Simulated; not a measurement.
# Re2C: elastic constants

Aim: for Re2C, relax to small forces and stress and compute the elastic constants.

Method: DFT LDA, scalar-relativistic, plane waves, PAW.

2 further runs of the same task are left out: 2 set aside as unsound or not needed.

**The experiment to reproduce.**

From “Novel rhenium carbides at 200 GPa”, 2020, arxiv:2002.01221, for a bulk crystal of Re2C: bulk modulus 375 ± 15 GPa.

The runs below are set against these values where they give the same quantity.

**1. The system as given**

It takes space group P6_3/mmc (No. 194, hexagonal). The conventional cell has a = 2.822 Å, b = 2.822 Å, c = 9.773 Å, α = 90.00°, β = 90.00°, γ = 120.00°. Re (site symmetry 3m) is surrounded by 3 C at 2.14 Å. C (site symmetry -6m2) has 6 Re at 2.14 Å as nearest neighbours.

Structure file:

```xyz
6
Lattice="2.8215 0.0000 0.0000 -1.4108 2.4435 0.0000 0.0000 0.0000 9.7729" Properties=species:S:1:pos:R:3 pbc="T T T"
Re    0.0000    1.6290    5.9454
Re    1.4108    0.8145    1.0590
Re    1.4108    0.8145    3.8275
Re    0.0000    1.6290    8.7139
C     0.0000    1.6290    2.4432
C     1.4108    0.8145    7.3297
```

It goes back to an entry of the Materials Project.

It is the result of an earlier relaxation at this level (volume 11.23 Å³/atom; gap on the mesh: none (metal)).

**2. Relaxing to 0.001 eV/Å, with the smearing for a metal**

The response runs start from a cell at rest, found with their own mesh and filling of the bands.

Input file input.yaml:

```yaml
crystal:
  lattice:
    - [2.8215132613, 0.0, 0.0]
    - [-1.4107566307, 2.4435021614, 0.0]
    - [0.0, 0.0, 9.7728894468]
  atoms:
    - { symbol: Re, position: [0.3333333333, 0.6666666667, 0.6083563823] }
    - { symbol: Re, position: [0.6666666667, 0.3333333333, 0.1083563823] }
    - { symbol: Re, position: [0.6666666667, 0.3333333333, 0.3916436177] }
    - { symbol: Re, position: [0.3333333333, 0.6666666667, 0.8916436177] }
    - { symbol: C, position: [0.3333333333, 0.6666666667, 0.25] }
    - { symbol: C, position: [0.6666666667, 0.3333333333, 0.75] }
basis:
  ecutwfc: 420
kpoints:
  mp_grid: { grid: [12, 12, 4] }
hamiltonian:
  xc: lda
scf:
  occupations: { method: fermi_dirac, width: 0.15 }
output:
  forces: true
  stress: true
  eigenvalues: true
relax:
  adjacent_minimum: "off"
  f_tol: 0.001
  max_steps: 60
  cell: { stress_tol: 0.01 }
```

Run with:

```bash
dft run input.yaml --threads 2 --pin off --max-ram 6144MiB --backend cpu --events-out ev --progress --plain --runs-dir out
```

Standard output (excerpt; [...] marks lines left out):

```text
Warning: RAYON_NUM_THREADS=2 ignored (pool sized by the plan → 2); use --threads N
band count auto-derived: 42 (N_el = 68.0; filled up to band 34; 41 by the electrons, moments and atoms)
[...]
Pseudopotentials: kind: paw
Pseudopotential: Re, paw, valence charge 15, recommended cutoff 420 eV (normal), Re.paw
Pseudopotential: C, paw, valence charge 4, recommended cutoff 420 eV (normal), C.paw
Functional definition: SPW92
[...]
Crystal: 6 atoms, lattice volume = 67.378 Å³
Basis set: ecut = 420 eV, 1329 PW (Γ)
Bands: 42, of which v1, the nominal top of the filled ones, is band 34 counted from 1 (33 counted from 0)
Symmetry: 24 space group operations
Space group: P63/mmc (ITA 194), of the structure as read, at distance tolerance 4.1e-5 Å
k-points: 57 of 576
[...]
SCF iter   1: F=—  HF=-42917.389831 eV  |F-HF|=—  |Δ(HF+E_count)|=         —  Δρ=1.58e-2  dr2=1.99e-1  ethr=1.77e-3  ⟨swp⟩=5.2  Hψ=8561  notcnv=0
[...]
relax step   1: F+E_penalty+E_count = -42917.35472427 eV  Δ(F+E_penalty+E_count) = +0.000e0 eV  max|allowed force component| = 2.742e-2 eV/Å  Δτ_max = 0.0000 Å  P = +0.150 GPa  Ω = 67.378 Å³  (6 SCF iters, dr2 threshold 1.00e-7 eV, accepted)
[...]
relax step   3: F+E_penalty+E_count = -42917.35472436 eV  Δ(F+E_penalty+E_count) = -9.329e-8 eV  max|allowed force component| = 2.237e-4 eV/Å  Δτ_max = 0.0005 Å  P = +0.001 GPa  Ω = 67.401 Å³  energy of the carried Pulay correction = -4.258e-5 eV  (8 SCF iters, accepted)
[...]
E sigma→0 (E₀):  -42917.301762 eV
Entropy (-TS):   -0.106018 eV (-17.670 meV/atom)
Fermi energy:    23.467887 eV
[...]
--- Forces (eV/Å), atoms counted from 1 ---
  atom   1  Re    -0.00000000     0.00000000    -0.00021450
  atom   2  Re     0.00000000     0.00000000    -0.00021450
  atom   3  Re     0.00000000    -0.00000000     0.00021450
  atom   4  Re    -0.00000000    -0.00000000     0.00021450
  atom   5  C      0.00000000     0.00000000    -0.00000000
  atom   6  C     -0.00000000     0.00000000     0.00000000
[...]
--- Stress (GPa, compression-positive) ---
        0.003218      -0.000000       0.000000
       -0.000000       0.003218      -0.000000
        0.000000      -0.000000      -0.001551
  P = ⅓ Tr σ = 0.0016 GPa (0.016 kbar)
--- Band table (eV; the first three rows and the last of 57) ---
[...]
--- Relaxed structure (3 steps of the walk, 2 accepted, 1 SCFs on fresh bases) ---
  F+E_penalty+E_count = -42917.35477132 eV   max|allowed force component| = 2.145e-4 eV/Å   (the final SCF, on the basis selected at the relaxed cell)
  cell:  # Å, volume = 67.4014 Å³
    - [2.821669359202373, 2.886918760563177e-11, 0.0]
    - [-1.410834679626188, 2.4436373461349787, 0.0]
    - [0.0, 0.0, 9.775213594606265]
  atoms:
    - { symbol: Re, position: [0.33333333333333326, 0.6666666666666666, 0.6084102244409019] }
    - { symbol: Re, position: [0.6666666666666665, 0.3333333333333333, 0.10841022444090201] }
    - { symbol: Re, position: [0.6666666666666665, 0.3333333333333333, 0.39158977555909796] }
    - { symbol: Re, position: [0.33333333333333326, 0.6666666666666666, 0.8915897755590978] }
    - { symbol: C, position: [0.33333333333333326, 0.6666666666666666, 0.25] }
    - { symbol: C, position: [0.6666666666666665, 0.3333333333333333, 0.7499999999999999] }
```

Wall time 20 s (2 threads of Oxide Virtual Turin-like (Zen 5), shared host); peak memory 0.46 GiB.

The steps of the relaxation:

```csv
step,E - E(step 1) (eV/cell),largest force component (eV/Å),pressure (GPa),volume (Å³)
1,0.0000,0.0274,0.15,67.38
2,0.0003,0.0486,-0.36,67.46
3,0.0000,0.0002,0.00,67.40
4,0.0000,0.0002,0.00,67.40
```

Step 1 is the start. Step 4 repeats the geometry before it on a plane-wave basis chosen anew for that cell, so its energy need not be comparable with the rows above. Step 2 was tried and not accepted.

|  | before | after | change |
| --- | --- | --- | --- |
| a (Å) | 2.822 | 2.822 | 0.0 % |
| b (Å) | 2.822 | 2.822 | 0.0 % |
| c (Å) | 9.773 | 9.775 | 0.0 % |
| volume (Å³/atom) | 11.23 | 11.23 | 0.0 % |
| shortest distance (Å) | 2.138 | 2.138 | 0.0 % |
| space group (0.01 Å) | P6_3/mmc | P6_3/mmc | same |

Forces and stress were held to the start's 24 operations: a distortion of lower symmetry was not tested.

(Continued in part 2 of 2.)
